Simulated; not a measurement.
# Ca7Se: what a guessed cell relaxes into, part 2 of 2

The task: take a trial cell of Ca7Se to zero force and stress.

DFT PBE, scalar-relativistic, plane waves, PAW. Earlier steps stand in the parts before.

## Step 4: Full relaxation

The end of the coarse run is made exact in the group found at a tolerance of 0.06 Å and reduced to its primitive cell.

File input.yaml:

```yaml
crystal:
  lattice:
    - [0.0, 5.2959401309, 5.2959401309]
    - [5.2959401309, 0.0, 5.2959401309]
    - [5.2959401309, 5.2959401309, 0.0]
  atoms:
    - { symbol: Ca, position: [0.0, 0.0, 0.5] }
    - { symbol: Ca, position: [0.5, 0.0, 0.5] }
    - { symbol: Ca, position: [0.0, 0.5, 0.5] }
    - { symbol: Ca, position: [0.5, 0.5, 0.0] }
    - { symbol: Ca, position: [0.0, 0.5, 0.0] }
    - { symbol: Ca, position: [0.5, 0.0, 0.0] }
    - { symbol: Ca, position: [0.5, 0.5, 0.5] }
    - { symbol: Se, position: [0.0, 0.0, 0.0] }
basis:
  ecutwfc: 420
kpoints:
  mp_grid: { grid: [6, 6, 6] }
hamiltonian:
  xc: pbe
scf:
  occupations: { method: gaussian, width: 0.1 }
output:
  forces: true
  stress: true
  eigenvalues: true
  write_density: true
  write_potential: true
  elf: true
  volumetric_format: npy
relax:
  adjacent_minimum: "off"
  f_tol: 0.01
  max_steps: 80
  cell: { stress_tol: 0.05 }
```

Started as:

```console
> dft run input.yaml --threads 1 --pin off --max-ram 2048MiB --backend cpu --events-out ev --progress --plain --runs-dir out
```

Standard output:

```text
Warning: RAYON_NUM_THREADS=1 ignored (pool sized by the plan → 1); use --threads N
Engine: dft, x86_64-unknown-linux-gnu
Pseudopotentials: kind: paw
Pseudopotential: Ca, paw, valence charge 10, recommended cutoff 420 eV (normal), Ca.paw
Pseudopotential: Se, paw, valence charge 16, recommended cutoff 420 eV (normal), Se.paw
Functional definition: PBE
  parameter kappa = 0.804
  parameter beta = 0.06672455060314922
  exchange = pbe_x(kappa = kappa, mu = beta*pi^2/3)
  correlation = pbe_c(beta = beta)
Crystal: 8 atoms, lattice volume = 297.070 Å³
Basis set: ecut = 420 eV, 5817 PW (Γ), exchange–correlation on 108×108×108 points (8 copies of the dense FFT grid, shifted against one another)
Bands: 52, of which v1, the nominal top of the filled ones, is band 43 counted from 1 (42 counted from 0)
Symmetry: 48 space group operations
Space group: Fm-3m (ITA 225), of the structure as read, at distance tolerance 6.7e-5 Å
k-points: 16 of 216
Non-local potential: Ca, projectors of the file, l = 0: 3, l = 1: 2, l = 2: 2
Non-local potential: Se, projectors of the file, l = 0: 2, l = 1: 2, l = 2: 3, l = 3: 1
PAW form: soft (Blöchl's): semilocal exchange-correlation on the pseudo side does not see the compensation charge
PAW one-centre angular grid: Ca, 110 points (default); XC on 64 Gauss nodes
PAW one-centre angular grid: Se, 590 points (default); XC on 64 Gauss nodes
Initial density: superposition of atomic densities (neutral atoms: chi_scale 0, normalization atom), corrected by the library's trained network
Initial wavefunctions: pseudopotential atomic-orbital guess
Functional: x = pbe(κ = 0.804, μ = 0.2195149727645171), c = pbe(β = 0.06672455060314922)
SCF iter   1: F=—  HF=-18188.808034 eV  |F-HF|=—  |Δ(HF+E_count)|=         —  Δρ=3.03e-3  dr2=1.18e-1  ethr=1.77e-3  ⟨swp⟩=14.1  Hψ=4601  notcnv=0
preconditioner: auto → Kerker (q_TF=auto, 2.219 Å⁻¹)  [metal: Δε(μ)=0.006 eV  Ē_g=2.580 eV  σ=0.100 eV  W_gap=0.04  n_scr=58 (ndim 8)  ℏωp=9.1 eV  f_vac=0.000  D(μ)=5.87/eV (n_scr^D=26)]
SCF iter   2: F=—  HF=-18188.797868 eV  |F-HF|=—  |Δ(HF+E_count)|=   1.02e-2  Δρ=1.97e-3  dr2=5.34e-2  ethr=1.37e-4  ⟨swp⟩=1.1  Hψ=962  notcnv=0
SCF iter   3: F=—  HF=-18188.787363 eV  |F-HF|=—  |Δ(HF+E_count)|=   1.05e-2  Δρ=3.37e-4  dr2=1.09e-3  ethr=6.21e-5  ⟨swp⟩=2.0  Hψ=924  notcnv=0
SCF iter   4: F=—  HF=-18188.787068 eV  |F-HF|=—  |Δ(HF+E_count)|=   2.95e-4  Δρ=2.29e-4  dr2=2.75e-4  ethr=1.27e-6  ⟨swp⟩=2.2  Hψ=1513  notcnv=0
SCF iter   5: F=—  HF=-18188.787008 eV  |F-HF|=—  |Δ(HF+E_count)|=   6.05e-5  Δρ=9.67e-5  dr2=8.13e-5  ethr=3.19e-7  ⟨swp⟩=2.0  Hψ=1503  notcnv=0
SCF iter   6: F=—  HF=-18188.786886 eV  |F-HF|=—  |Δ(HF+E_count)|=   1.21e-4  Δρ=2.21e-5  dr2=3.93e-6  ethr=9.45e-8  ⟨swp⟩=2.0  Hψ=995  notcnv=0
SCF iter   7: F=—  HF=-18188.786886 eV  |F-HF|=—  |Δ(HF+E_count)|=   1.60e-7  Δρ=5.80e-6  dr2=3.08e-7  ethr=4.57e-9  ⟨swp⟩=2.0  Hψ=1513  notcnv=0
SCF iter   8: F=-18188.786886 eV  HF=-18188.786886 eV  |F-HF|=1.62e-8  |Δ(HF+E_count)|=   5.97e-8  Δρ=1.52e-6  dr2=2.36e-8  ethr=1.16e-10  ⟨swp⟩=16.1  Hψ=5347  notcnv=0
SCF 1 converged in 8 iterations: F = -18188.786886 eV  dr2 = 2.36e-8
relax step   1: F+E_penalty+E_count = -18188.78688604 eV  Δ(F+E_penalty+E_count) = +0.000e0 eV  max|allowed force component| = 4.955e-29 eV/Å  Δτ_max = 0.0000 Å  P = +0.114 GPa  Ω = 297.070 Å³  (8 SCF iters, dr2 threshold 1.00e-7 eV, accepted)
Crystal: 8 atoms, lattice volume = 298.100 Å³
Initial density: handed on by an earlier stage of this run
Initial wavefunctions: those handed on with the density
iter 1 solved again at ethr=1.20e-6 eV; its pass at ethr=3.10e-3 eV (dr2=1.03e-3 eV) is discarded
SCF iter   1: F=—  HF=-18188.787727 eV  |F-HF|=—  |Δ(HF+E_count)|=         —  Δρ=2.98e-4  dr2=1.08e-3  ethr=1.20e-6  ⟨swp⟩=1.9  Hψ=3631  notcnv=0
preconditioner: auto → Kerker (q_TF=auto, 2.218 Å⁻¹)  [metal: Δε(μ)=0.010 eV  Ē_g=2.619 eV  σ=0.100 eV  W_gap=0.06  n_scr=58 (ndim 8)  ℏωp=9.1 eV  f_vac=0.000  D(μ)=6.11/eV (n_scr^D=26)]
SCF iter   2: F=—  HF=-18188.787545 eV  |F-HF|=—  |Δ(HF+E_count)|=   1.82e-4  Δρ=1.21e-4  dr2=2.89e-4  ethr=1.20e-6  ⟨swp⟩=2.0  Hψ=922  notcnv=0
SCF iter   3: F=—  HF=-18188.787485 eV  |F-HF|=—  |Δ(HF+E_count)|=   5.97e-5  Δρ=5.70e-5  dr2=5.00e-5  ethr=3.35e-7  ⟨swp⟩=2.0  Hψ=1523  notcnv=0
SCF iter   4: F=—  HF=-18188.787483 eV  |F-HF|=—  |Δ(HF+E_count)|=   1.95e-6  Δρ=3.41e-5  dr2=9.71e-6  ethr=5.81e-8  ⟨swp⟩=2.0  Hψ=974  notcnv=0
SCF iter   5: F=—  HF=-18188.787359 eV  |F-HF|=—  |Δ(HF+E_count)|=   1.24e-4  Δρ=9.23e-6  dr2=4.02e-7  ethr=1.13e-8  ⟨swp⟩=2.0  Hψ=1000  notcnv=0
SCF iter   6: F=-18188.787359 eV  HF=-18188.787359 eV  |F-HF|=1.21e-8  |Δ(HF+E_count)|=   3.78e-8  Δρ=1.72e-6  dr2=1.81e-8  ethr=3.80e-11  ⟨swp⟩=7.9  Hψ=5447  notcnv=0
SCF 2 converged in 6 iterations: F = -18188.787359 eV  dr2 = 1.81e-8
relax step   2: F+E_penalty+E_count = -18188.78735925 eV  Δ(F+E_penalty+E_count) = -4.732e-4 eV  max|allowed force component| = 3.192e-29 eV/Å  Δτ_max = 0.0000 Å  P = +0.046 GPa  Ω = 298.100 Å³  energy of the carried Pulay correction = -4.148e-5 eV  (6 SCF iters, dr2 threshold 3.26e-8 eV, accepted)
Initial wavefunctions: pseudopotential atomic-orbital guess (no wavefunctions were taken with the density)
iter 1 solved again at ethr=1.19e-6 eV; its pass at ethr=3.10e-3 eV (dr2=1.03e-3 eV) is discarded
SCF iter   1: F=—  HF=-18188.787509 eV  |F-HF|=—  |Δ(HF+E_count)|=         —  Δρ=4.16e-6  dr2=3.58e-8  ethr=1.19e-6  ⟨swp⟩=3.8  Hψ=6047  notcnv=0
eigensolver tolerance schedule: the retry pair's looser diagonalisation over-reported the residual by 28710.88 of it (diagonalisation noise at an unbounded share of the residual, at the tolerance the schedule requests for it); recorded, not acted on — ethr = c·dr2/N_el stays at c = 1.0e-1
preconditioner: auto → Kerker (q_TF=auto, 2.218 Å⁻¹)  [metal: Δε(μ)=0.011 eV  Ē_g=2.613 eV  σ=0.100 eV  W_gap=0.06  n_scr=58 (ndim 8)  ℏωp=9.1 eV  f_vac=0.000  D(μ)=6.10/eV (n_scr^D=26)]
SCF iter   2: F=—  HF=-18188.787397 eV  |F-HF|=—  |Δ(HF+E_count)|=   1.11e-4  Δρ=1.87e-6  dr2=7.07e-9  ethr=4.16e-11  ⟨swp⟩=3.9  Hψ=2234  notcnv=0
SCF iter   3: F=—  HF=-18188.787397 eV  |F-HF|=—  |Δ(HF+E_count)|=   1.00e-9  Δρ=9.70e-7  dr2=2.67e-9  ethr=8.22e-12  ⟨swp⟩=2.1  Hψ=967  notcnv=0
SCF iter   4: F=—  HF=-18188.787397 eV  |F-HF|=—  |Δ(HF+E_count)|=  9.20e-10  Δρ=1.91e-7  dr2=2.12e-10  ethr=3.10e-12  ⟨swp⟩=2.0  Hψ=982  notcnv=0
SCF iter   5: F=-18188.787397 eV  HF=-18188.787397 eV  |F-HF|=2.55e-11  |Δ(HF+E_count)|=  3.64e-12  Δρ=5.71e-8  dr2=1.77e-11  ethr=1.00e-12  ⟨swp⟩=8.0  Hψ=3687  notcnv=0
SCF 3 converged in 5 iterations: F = -18188.787397 eV  dr2 = 1.77e-11
relax step   3: F+E_penalty+E_count = -18188.78739748 eV  Δ(F+E_penalty+E_count) = -3.823e-5 eV  max|allowed force component| = 3.103e-29 eV/Å  Δτ_max = 0.0000 Å  P = +0.046 GPa  Ω = 298.100 Å³  stress off target by 4.61e-2 GPa  SCF on the basis re-selected at this cell (its energy is not comparable with the rows above)  (5 SCF iters)
basis re-selected at this cell: Δ(F+E_penalty+E_count) = -3.823e-5 eV, ΔP = +0.000 GPa vs the last step (what re-selecting the basis moved, of the pressure what is left beyond the Pulay correction that the steps carried, after the strain that the cell walked since its last selection, with what the two solves' SCF thresholds leave and, on support functions, any second-order correction that the steps lacked; it is no measure of the basis error at this ecutwfc). This SCF's stress stands 4.61e-2 GPa from its target on what of the cell is left free (relax.cell.stress_tol is 5.00e-2 GPa) and its largest allowed force component is 3.10e-29 eV/Å (relax.f_tol is 1.00e-2 eV/Å): within both
SCF converged after 5 iterations
Free energy (F): -18188.787397 eV
Harris-Foulkes:  -18188.787397 eV  (|F-HF|=2.55e-11)
Internal energy: -18188.756887 eV  (E = F + TS)
E sigma→0 (E₀):  -18188.772142 eV
Entropy (-TS):   -0.030510 eV (-3.814 meV/atom)
Fermi energy:    5.817995 eV
--- Per-component energies (eV) ---
  E_band       = -1584.962350
  E_kinetic    = 2050.145016
  E_local      = -8580.093778  (includes V_loc(G=0)·N_el)
  E_nonlocal   = -148.599459
  E_hartree    = 3306.922643
  E_xc         = -1057.295136
  E_vxc        = -1286.334884  (∫ρ·V_xc dr)
  E_paw        = -7919.912922  (= ΣΔE_a)
  E_vpaw       = -233.924021  (= ΣTr[D̂ρ^β])
  E_aug_tail   = -0.000637  (compensation charges beyond the density's cutoff)
  E_ewald      = -5839.922614
  E_smearing   = -0.030510  (= −TS)
  E_closure    = -0.000000  (closes the sum)
  Σ components = -18188.787397   (vs F -18188.787397, Δ=0.00e0)
--- Forces (eV/Å), atoms counted from 1 ---
  atom   1  Ca     0.00000000    -0.00000000    -0.00000000
  atom   2  Ca     0.00000000    -0.00000000     0.00000000
  atom   3  Ca     0.00000000    -0.00000000    -0.00000000
  atom   4  Ca     0.00000000    -0.00000000    -0.00000000
  atom   5  Ca     0.00000000    -0.00000000    -0.00000000
  atom   6  Ca     0.00000000    -0.00000000     0.00000000
  atom   7  Ca     0.00000000    -0.00000000    -0.00000000
  atom   8  Se     0.00000000    -0.00000000    -0.00000000
  max |Σ_I F_I| component: 1.71e-28 eV/Å
--- Stress (GPa, compression-positive) ---
        0.046093      -0.000000      -0.000000
       -0.000000       0.046093      -0.000000
       -0.000000       0.000000       0.046093
  P = ⅓ Tr σ = 0.0461 GPa (0.461 kbar)
--- Band table (eV; the first three rows and the last of 16) ---
  k-point 0: bands = ["-41.9226", "-41.9226", "-41.9226", "-41.9219", "-41.9219", "-36.1938", "-36.1777", "-36.1777", "-36.1777", "-36.1700", "-36.1700", "-35.7700", "-17.2868", "-17.2827", "-17.2827", "-17.2827", "-17.2284", "-17.2284", "-17.2284", "-17.1966", "-17.1966", "-17.1966", "-17.1048", "-17.1048", "-17.1048", "-17.1030", "-17.1030", "-17.0970", "-17.0970", "-17.0970", "-16.7651", "-16.7651", "-16.7651", "-6.6601", "2.0554", "3.0404", "3.0404", "3.0404", "4.8988", "4.8988", "4.8988", "5.0409", "5.4998", "5.4998", "5.7112", "6.4199", "6.4199", "6.4199", "6.5038", "6.5038", "6.5038", "6.7588"]
  k-point 1: bands = ["-41.9226", "-41.9226", "-41.9226", "-41.9219", "-41.9219", "-36.1927", "-36.1788", "-36.1772", "-36.1772", "-36.1705", "-36.1705", "-35.7700", "-17.2835", "-17.2771", "-17.2771", "-17.2768", "-17.2250", "-17.2215", "-17.2215", "-17.1999", "-17.1999", "-17.1952", "-17.1144", "-17.1090", "-17.1090", "-17.1055", "-17.1055", "-17.0991", "-17.0991", "-17.0984", "-16.7690", "-16.7660", "-16.7660", "-6.6564", "2.0750", "2.9941", "2.9941", "3.0550", "4.6840", "5.0102", "5.0102", "5.0273", "5.5091", "5.5091", "5.8719", "6.3964", "6.4843", "6.4843", "6.5570", "6.5570", "6.5713", "6.8831"]
  k-point 2: bands = ["-41.9226", "-41.9226", "-41.9226", "-41.9219", "-41.9219", "-36.1898", "-36.1817", "-36.1758", "-36.1758", "-36.1719", "-36.1719", "-35.7701", "-17.2833", "-17.2636", "-17.2636", "-17.2557", "-17.2154", "-17.2121", "-17.2121", "-17.1997", "-17.1997", "-17.1923", "-17.1391", "-17.1285", "-17.1285", "-17.1074", "-17.1074", "-17.1015", "-17.0999", "-17.0999", "-16.7770", "-16.7677", "-16.7677", "-6.6491", "2.0925", "2.9121", "2.9121", "3.1818", "4.2398", "5.0327", "5.1620", "5.1620", "5.6473", "5.6473", "5.9573", "6.6236", "6.6449", "6.6449", "6.6478", "6.6478", "6.7315", "7.0783"]
  k-point 15: bands = ["-41.9226", "-41.9226", "-41.9226", "-41.9219", "-41.9219", "-36.1846", "-36.1817", "-36.1779", "-36.1778", "-36.1738", "-36.1710", "-35.7702", "-17.2674", "-17.2417", "-17.2414", "-17.2368", "-17.2325", "-17.2109", "-17.1978", "-17.1912", "-17.1857", "-17.1727", "-17.1535", "-17.1502", "-17.1484", "-17.1425", "-17.1123", "-17.1090", "-17.1057", "-17.1003", "-16.7789", "-16.7744", "-16.7722", "-6.6407", "2.3241", "2.5574", "2.6218", "3.7630", "4.2866", "4.3280", "4.7447", "5.5323", "5.9835", "6.2011", "6.5516", "6.5779", "6.6051", "6.7849", "6.7936", "7.0027", "7.0446", "7.2958"]
--- Relaxed structure (2 steps of the walk, 2 accepted, 1 SCFs on fresh bases) ---
  F+E_penalty+E_count = -18188.78739748 eV   max|allowed force component| = 3.103e-29 eV/Å   (the final SCF, on the basis selected at the relaxed cell)
  cell:  # Å, volume = 298.0997 Å³
    - [-2.866146768503769e-35, 5.302050082125394, 5.302050082125394]
    - [5.302050082125394, -5.732293537007539e-35, 5.302050082125394]
    - [5.302050082125394, 5.302050082125394, -9.553822561679231e-36]
  atoms:
    - { symbol: Ca, position: [-4.815523569682796e-37, -4.815523569682796e-37, 0.5] }
    - { symbol: Ca, position: [0.5, 0.0, 0.5] }
    - { symbol: Ca, position: [0.0, 0.5, 0.5] }
    - { symbol: Ca, position: [0.5, 0.5, 0.0] }
    - { symbol: Ca, position: [0.0, 0.5, 0.0] }
    - { symbol: Ca, position: [0.5, 0.0, 0.0] }
    - { symbol: Ca, position: [0.5, 0.5, 0.5] }
    - { symbol: Se, position: [-1.612919595925202e-37, 1.464945321069679e-37, 3.107459771965986e-37] }
```

Wall time 22 s (1 thread of Intel Xeon 6975P-C (Granite Rapids), shared host); peak memory 0.64 GiB.

Step by step:

| step | E - E(step 1) (eV/cell) | largest force component (eV/Å) | pressure (GPa) | volume (Å³) |
| --- | --- | --- | --- | --- |
| 1 | 0.0000 | 0.0000 | 0.11 | 297.07 |
| 2 | -0.0005 | 0.0000 | 0.05 | 298.10 |
| 3 | -0.0005 | 0.0000 | 0.05 | 298.10 |

Step 1 is the start. Step 3 repeats the geometry before it on a plane-wave basis chosen anew for that cell, so its energy need not be comparable with the rows above.

Lengths and angles in the start's conventional setting:

|  | before | after | change |
| --- | --- | --- | --- |
| a (Å) | 10.592 | 10.604 | +0.1 % |
| b (Å) | 10.592 | 10.604 | +0.1 % |
| c (Å) | 10.592 | 10.604 | +0.1 % |
| volume (Å³/atom) | 37.13 | 37.26 | +0.3 % |
| shortest distance (Å) | 3.745 | 3.749 | +0.1 % |
| space group (0.01 Å) | Fm-3m | Fm-3m | same |

The run keeps the 48 symmetry operations of the start, so it could not have lowered the symmetry.

The maps below are laid out on this run's own conventional cell (a, b, c = 10.604, 10.604, 10.604 Å).

Density in a lattice plane of the grid's cell (edges 10.60 and 10.60 Å, at 0.000 of the third edge), which holds Ca and Se.

Ten even steps from '0' (0.04 e/Å³) to '9' (45.34 e/Å³):
```
100000000000000000000000
000000000000000000000000
000000000000000000000000
000000000000000000000000
000000100000000000100000
000000000000000000000000
000000000000000000000000
000000000000000000000000
000000000000100000000000
100000000002920000000000
000000000000100000000000
000000000000000000000000
000000000000000000000000
000000000000000000000000
000000100000000000100000
000000000000000000000000
000000000000000000000000
000000000000000000000000
100000000000000000000000
920000000000100000000002
```
Columns run along the first of these edges and rows up along the second, over one cell in 24 and 20 even steps from the bottom left corner. Atoms in the plane (fractional): Ca at (0.25, 0.75), Ca at (0.75, 0.25), Ca at (0.25, 0.25), Ca at (0.75, 0.75), Ca at (0.00, 0.50), Ca at (0.50, 1.00), Se at (0.00, 0.00), Se at (0.50, 0.50).

ELF in the same plane.

Ten even steps from '0' (0.03) to '9' (0.86):
```
689731354039993045313798
887410024301210342001478
543101210342124301210134
111049993045554039994011
332079897023332079897023
554039994011111049993045
124301210134543101210342
210342001478887410024301
993045313798689731354039
896035313795059731353069
993045313798689731354039
210342001478887410024301
124301210134543101210342
554039994011111049993045
332079897023332079897023
111049993045554039994011
543101210342124301210134
887410024301210342001478
689731354039993045313798
059731353069896035313795
```
Columns run along the first of these edges and rows up along the second, over one cell in 24 and 20 even steps from the bottom left corner. Atoms in the plane (fractional): Ca at (0.25, 0.75), Ca at (0.75, 0.25), Ca at (0.25, 0.25), Ca at (0.75, 0.75), Ca at (0.00, 0.50), Ca at (0.50, 1.00), Se at (0.00, 0.00), Se at (0.50, 0.50).

Both are smooth fields of the valence electrons: close to the nuclei they are not physical.

Maxima of ELF outside the ion cores: 0.80 in the shell around Se, 0.9 Å from Se; 0.77 between the atoms, 2.3 Å from Ca.

## Step 5: Changed: ecutrho_ratio 6, pseudopotentials.kind paw, pseudopotentials.source jth, dispersion d4, ecutwfc left out

File input.yaml:

```yaml
crystal:
  lattice:
    - [0.0, 5.3020500821, 5.3020500821]
    - [5.3020500821, 0.0, 5.3020500821]
    - [5.3020500821, 5.3020500821, 0.0]
  atoms:
    - { symbol: Ca, position: [0.0, 0.0, 0.5] }
    - { symbol: Ca, position: [0.5, 0.0, 0.5] }
    - { symbol: Ca, position: [0.0, 0.5, 0.5] }
    - { symbol: Ca, position: [0.5, 0.5, 0.0] }
    - { symbol: Ca, position: [0.0, 0.5, 0.0] }
    - { symbol: Ca, position: [0.5, 0.0, 0.0] }
    - { symbol: Ca, position: [0.5, 0.5, 0.5] }
    - { symbol: Se, position: [0.0, 0.0, 0.0] }
basis:
  ecutrho_ratio: 6
kpoints:
  mp_grid: { grid: [6, 6, 6] }
hamiltonian:
  xc: pbe
  pseudopotentials: { kind: paw, source: jth }
  dispersion: d4
scf:
  occupations: { method: gaussian, width: 0.1 }
output:
  forces: true
  eigenvalues: true
  stress: true
```

Started as:

```console
> dft run input.yaml --threads 1 --pin off --max-ram 2048MiB --backend cpu --events-out ev --progress --plain --runs-dir out
```

Standard output, cut to the lines that bear on the results:

```text
Warning: <dir> the checks of this Ca dataset prove no rule for summing its radial tables, as where they were carried onto another mesh than they were made on, and Gregory's rule is taken, under which a leading mesh point left out moves its sums only by what lay on the interval it spanned. [...]
Warning: <dir> the checks of this Se dataset prove no rule for summing its radial tables, as where they were carried onto another mesh than they were made on, and Gregory's rule is taken, under which a leading mesh point left out moves its sums only by what lay on the interval it spanned. [...]
Warning: RAYON_NUM_THREADS=1 ignored (pool sized by the plan → 1); use --threads N
[...]
[... 1 set-up line as earlier in the session ...]
Pseudopotential: Ca, paw, valence charge 10, recommended cutoff 870 eV (normal), Ca.paw
Pseudopotential: Se, paw, valence charge 6, recommended cutoff 270 eV (normal), Se.paw
[... 1 set-up line as earlier in the session ...]
[...]
Crystal: 8 atoms, lattice volume = 298.100 Å³
Basis set: ecut = 870 eV, 17261 PW (Γ), exchange–correlation on 180×180×180 points (8 copies of the dense FFT grid, shifted against one another)
Bands: 46, of which v1, the nominal top of the filled ones, is band 38 counted from 1 (37 counted from 0)
[... 1 set-up line as earlier in the session ...]
[...]
SCF iter  12: F=-15294.753733 eV  HF=-15294.753733 eV  |F-HF|=5.32e-9  |Δ(HF+E_count)|=   2.33e-8  Δρ=8.86e-7  dr2=9.15e-9  ethr=1.32e-10  ⟨swp⟩=12.1  Hψ=3246  notcnv=0
WARN: dispersion: an atom stands within reach of a switch of its C6 between two reference coordination numbers of its element: through that C6 alone, e_disp changes by 0.025 eV or more while the distances to its neighbours run over a stretch of 0.05 Å that contains this geometry (sites [...]
SCF converged after 12 iterations
Free energy (F): -15294.753733 eV
[...]
E sigma→0 (E₀):  -15294.738482 eV
Entropy (-TS):   -0.030502 eV (-3.813 meV/atom)
Fermi energy:    5.644976 eV
[...]
--- Forces (eV/Å), atoms counted from 1 ---
  atom   1  Ca     0.00000000    -0.00000000    -0.00000000
  atom   2  Ca     0.00000000     0.00000000    -0.00000000
  atom   3  Ca     0.00000000    -0.00000000     0.00000000
  atom   4  Ca     0.00000000    -0.00000000    -0.00000000
  atom   5  Ca     0.00000000    -0.00000000     0.00000000
  atom   6  Ca     0.00000000    -0.00000000    -0.00000000
  atom   7  Ca     0.00000000     0.00000000    -0.00000000
  atom   8  Se    -0.00000000     0.00000000    -0.00000000
[...]
--- Stress (GPa, compression-positive) ---
       -0.384952       0.000000       0.000000
        0.000000      -0.384952      -0.000000
        0.000000       0.000000      -0.384952
  P = ⅓ Tr σ = -0.3850 GPa (-3.850 kbar)
--- Band table (eV; the first three rows and the last of 16) ---
[...]
```

It took 22 s on 1 thread of Intel Xeon 6975P-C (Granite Rapids), shared host; peak memory 1.4 GiB.

| run | ending | energy change | pressure (GPa) | gap (eV) | force (eV/Å) | cycles | time |
| --- | --- | --- | --- | --- | --- | --- | --- |
| step 4 | converged | - | 0.0 | 0.00 | 0.00 | - | 22 s |
| variant | converged | not comparable | -0.4 | 0.00 | 0.00 | 12 | 22 s |

After a change of potentials the difference of the totals has no physical meaning; the pressure goes from 0.0 to -0.4 GPa. The numerical grids, dispersion term and cutoff changed too.

## Step 6: What came out

This closing draws on all 2 parts. Changes of volume or cell count from the first structure of part 1.

| quantity | value |
| --- | --- |
| symmetry at the end (tolerance 0.05 Å) | space group Fm-3m (No. 225) |
| conventional cell | a = 10.604 Å, b = 10.604 Å, c = 10.604 Å, α = 90.00°, β = 90.00°, γ = 90.00° |
| volume | 37.26 Å³/atom |
| energy over the elements | -0.21 eV/atom |
| gap on the mesh | none (metal) |

In words: The space group Fm-3m (No. 225) is kept, and the volume per atom grows by 59.5 % from the first guess. A negative formation energy is needed for stability but isn't enough; other structures and compounds were not set against it here. No finished test with a distortion of lower symmetry is shown, so the end may be a saddle point. Spin polarisation is off in the runs that give these values; a magnetic solution could lie lower.
